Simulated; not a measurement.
# NbH2: response to strain, part 2 of 2

Aim: deform NbH2 (zz strain of -1 %) and compute stress, forces and field gradients with LAPW, PAW and all-electron datasets made for the crystal.

DFT LDA; a database cell (COD). «Crystal datasets» are all-electron PAW datasets made for this crystal. Earlier steps stand in the parts before.

### 5 All-electron PAW on datasets made for the crystal

File input.yaml:

```yaml
crystal:
  lattice:
    - [0.0, 2.2815, 2.258685]
    - [2.2815, 0.0, 2.258685]
    - [2.2815, 2.2815, 0.0]
  atoms:
    - { symbol: Nb, position: [0.0, 0.0, 0.0] }
    - { symbol: H, position: [0.25, 0.25, 0.25] }
    - { symbol: H, position: [0.75, 0.75, 0.75] }
kpoints:
  mp_grid: { grid: [15, 15, 15] }
scf:
  occupations: { method: fermi_dirac, width: 0.03 }
hamiltonian:
  xc: lda
  pseudopotentials: { kind: all_electron, datasets: crystal }
output:
  forces: true
  stress: true
  eigenvalues: true
  efg: { contact_densities: true }
```

Launch:

```sh
$ dft run input.yaml --threads 1 --pin off --max-ram 4096MiB --backend cpu --events-out ev --progress --plain --runs-dir out
```

Standard output:

```text
hamiltonian.pseudopotentials.datasets: crystal makes datasets for this crystal and solves the spheres of its atoms anew in each pass: cutoff 320.0 eV, the density's 1280.0 eV; for an error of 0.50 meV an atom under PBE, 1.5 meV for the cell; an energy difference from a run of another recipe may be off by several times the error for the cell, under r2SCAN by more, where some 0.1 meV an atom stays at smaller errors; H in spheres of 0.704 Å, 1 of its electrons in bands; Nb in spheres of 1.259 Å, 13 of its electrons in bands
band count auto-derived: 13 (N_el = 15.0; filled up to band 8; 12 by the electrons, moments and atoms)
Nb: output.efg is read without spin–orbit coupling, which moves field gradients at and beside such atoms by some per cent and up to a factor of two; PAW files take it under magnetization.noncollinear and magnetization.spin_orbit
Engine: dft
Pseudopotentials: kind: all_electron
Pseudopotential: Nb, paw, valence charge 13, recommended cutoff 320 eV (normal), Koelling and Harmon's equation, gaussian nucleus
Pseudopotential: H, paw, valence charge 1, recommended cutoff 320 eV (normal), Koelling and Harmon's equation, gaussian nucleus
Functional definition: SPW92
  exchange = slater_x
  correlation = pw_c
Crystal: 3 atoms, lattice volume = 23.514 Å³
Basis set: ecut = 320 eV, 323 PW (Γ)
Bands: 13, of which v1, the nominal top of the filled ones, is band 8 counted from 1 (7 counted from 0)
Symmetry: 16 space group operations
Space group: I4/mmm (ITA 139), of the structure as read, at distance tolerance 2.9e-5 Å
k-points: 288 of 3375
Non-local potential: Nb, projectors of the file, l = 0: 2, l = 1: 2, l = 2: 2
Non-local potential: H, projectors of the file, l = 0: 1, l = 1: 1
PAW form: soft (Blöchl's): semilocal exchange-correlation on the pseudo side does not see the compensation charge
PAW one-centre angular grid: Nb, 590 points (default); XC on its mesh's 1859 points in the sphere
PAW one-centre angular grid: H, 110 points (default); XC on its mesh's 2043 points in the sphere
Initial density: superposition of atomic densities (neutral atoms: chi_scale 0, normalization atom)
Initial wavefunctions: pseudopotential atomic-orbital guess
Functional: x = slater, c = lda
iter 1 solved again at ethr=2.35e-2 eV; its pass at ethr=1.00e-1 eV (dr2=3.52e0 eV) is discarded
SCF iter   1: F=—  HF=-103869.792563 eV  |F-HF|=—  |Δ(HF+E_count)|=         —  Δρ=1.15e-1  dr2=3.63e0  ethr=2.35e-2  ⟨swp⟩=2.0  Hψ=20001  notcnv=0
preconditioner: auto → none  [metal: Δε(μ)=0.015 eV  Ē_g=10.614 eV  σ=0.030 eV  W_gap=0.12  n_scr=8 (ndim 8)  ℏωp=20.3 eV  f_vac=0.000  D(μ)=1.01/eV (n_scr^D=14)  sad-step TF]
SCF iter   2: F=—  HF=-103868.817132 eV  |F-HF|=—  |Δ(HF+E_count)|=   9.75e-1  Δρ=6.09e-2  dr2=1.05e0  ethr=2.35e-2  ⟨swp⟩=2.0  Hψ=7488  notcnv=0
iter 3 solved again at ethr=4.35e-4 eV; its pass at ethr=6.99e-3 eV (dr2=6.52e-2 eV) is discarded
SCF iter   3: F=—  HF=-103868.429613 eV  |F-HF|=—  |Δ(HF+E_count)|=   3.88e-1  Δρ=1.80e-2  dr2=6.62e-2  ethr=4.35e-4  ⟨swp⟩=2.0  Hψ=18695  notcnv=0  defer=13
SCF iter   4: F=—  HF=-103868.427009 eV  |F-HF|=—  |Δ(HF+E_count)|=   2.60e-3  Δρ=1.58e-3  dr2=6.22e-4  ethr=4.35e-4  ⟨swp⟩=3.0  Hψ=8948  notcnv=0  defer=5
SCF iter   5: F=—  HF=-103868.427608 eV  |F-HF|=—  |Δ(HF+E_count)|=   5.99e-4  Δρ=7.04e-4  dr2=9.01e-5  ethr=4.15e-6  ⟨swp⟩=3.0  Hψ=11301  notcnv=0  defer=6
SCF iter   6: F=—  HF=-103868.427601 eV  |F-HF|=—  |Δ(HF+E_count)|=   7.17e-6  Δρ=2.06e-4  dr2=9.31e-6  ethr=6.00e-7  ⟨swp⟩=2.0  Hψ=5966  notcnv=0  defer=3
SCF iter   7: F=-103868.427598 eV  HF=-103868.427598 eV  |F-HF|=6.05e-9  |Δ(HF+E_count)|=   2.21e-6  Δρ=1.01e-5  dr2=1.42e-8  ethr=6.20e-8  ⟨swp⟩=2.9  Hψ=6460  notcnv=0
SCF 1 converged in 7 iterations: F = -103868.427591 eV  dr2 = 1.42e-8
  Residual-converged pass: ⟨swp⟩=4.0  Hψ=8768  notcnv=0  max |occ|·‖R‖ = 6.4e-6 eV (tolerance 6.5e-6 eV)  dr2=1.43e-8  dr2_onsite=2.55e-8  max |Δocc| = 3.4e-9
SCF converged after 7 iterations
Free energy (F): -103868.427591 eV
Harris-Foulkes:  -103868.427591 eV  (|F-HF|=6.05e-9)
Internal energy: -103868.424445 eV  (E = F + TS)
E sigma→0 (E₀):  -103868.426018 eV
Entropy (-TS):   -0.003146 eV (-1.049 meV/atom)
Past the cutoff: the bands carry plane waves up to 1.75 times it, of which those up to 1.5 times it add -0.000101 eV an atom, each by itself; the spheres take 0.000149 eV an atom off the energy for waves past 1.75 times it
By the cutoff:   a pressure is off by up to 0.008 GPa (1.2 times the spheres' own share and the shells' term, over an atom's volume, and 0.004 GPa: a bound that held against runs at twice the plane waves)
Past the cutoffs: a stress includes 0.0011 GPa for waves and charges beyond them, in addition to the slope of what the spheres take
In the spheres:  the bands' charges fall short by 2.5e-6 e at most (sound up to 1e-3)
Fermi energy:    16.716429 eV
--- Per-component energies (eV) ---
  The terms above E_closure are by the made datasets' own strengths, without shells solved beside the bands.
--- Forces (eV/Å), atoms counted from 1 ---
  atom   1  Nb     0.00000000     0.00000000     0.00000000
  atom   2  H      0.00000000     0.00000000     0.00000000
  atom   3  H     -0.00000000     0.00000000     0.00000000
  max |Σ_I F_I| component: 1.58e-30 eV/Å
--- Stress (GPa, compression-positive) ---
       -6.966805       0.000000       0.000000
        0.000000      -6.966805       0.000000
        0.000000      -0.000000      -5.529485
  P = ⅓ Tr σ = -6.4877 GPa (-64.877 kbar)
--- PAW observables at the nuclei: V_zz in 10²¹ V/m², potentials from the cell's mean, atoms counted from 1 ---
  atom   1  Nb V_zz =    -0.077692   η = 0.0000   by run symmetry: allowed
            electrostatic potential = -6137.086555 V   contact ρ = 538606.663801 e/Å³
  atom   2  H  V_zz =    -0.007874   η = 0.0000   by run symmetry: allowed
            electrostatic potential = -49.176341 V   contact ρ = 2.813889 e/Å³
  atom   3  H  V_zz =    -0.007874   η = 0.0000   by run symmetry: allowed
            electrostatic potential = -49.176341 V   contact ρ = 2.813889 e/Å³
--- Band table (eV; the first three rows and the last of 288) ---
  k-point 0: bands = ["-38.5147", "-14.3361", "-14.3361", "-14.3304", "6.0285", "15.3041", "15.3041", "15.3758", "15.6946", "17.9212", "18.0451"]
  k-point 1: bands = ["-38.5108", "-14.3671", "-14.3402", "-14.3359", "6.1525", "14.1811", "15.3671", "15.4152", "16.9937", "17.8698", "17.9890"]
  k-point 2: bands = ["-38.4999", "-14.4584", "-14.3519", "-14.3466", "6.5057", "13.0656", "15.5266", "15.5787", "17.7672", "17.8704", "18.5431"]
  k-point 287: bands = ["-38.3928", "-15.0199", "-14.5959", "-14.5778", "9.1779", "11.8015", "12.4096", "19.3507", "19.5655", "19.7734", "23.2995"]
```

It took 17 s on 1 thread of Intel Xeon Platinum 8488C (Sapphire Rapids), shared host; peak memory 0.66 GiB.

This run gives: pressure -6.49 GPa; no gap; Vzz Nb1 -0.08 (η = 0.00), H2 -0.01 (η = 0.00) (10²¹ V/m²).

### 6 Side by side

Stress (GPa, compression positive):

```csv
method,xx,yy,zz,yz,xz,xy
LAPW,-6.97,-6.97,-5.53,0.00,0.00,0.00
PAW,-6.93,-6.93,-5.49,0.00,0.00,0.00
crystal datasets,-6.97,-6.97,-5.53,0.00,0.00,0.00
```

```
          method  pressure (GPa)  Vzz Nb1 (10²¹ V/m²)  Vzz H2 (10²¹ V/m²)  SCF cycles, all passes
            LAPW           -6.49                    –                   –                       9
             PAW           -6.45                -0.08               -0.01                       6
crystal datasets           -6.49                -0.08               -0.01                       7
```

### 7 Results

What follows sums up all 2 parts.

| quantity | value |
| --- | --- |
| pressure | LAPW -6.49, PAW -6.45, crystal datasets -6.49 GPa |
| largest shear or deviatoric stress (LAPW) | 0.96 GPa |

In words: The largest part of the stress beyond the pressure is 0.96 GPa in size, in the zz component; the atoms are carried along and not relaxed. No run of the undeformed cell stands beside it, so the pressure holds what the given cell had before the change. PAW: stress within 0.04 GPa of LAPW. Crystal datasets: stress within 0.01 GPa of LAPW.
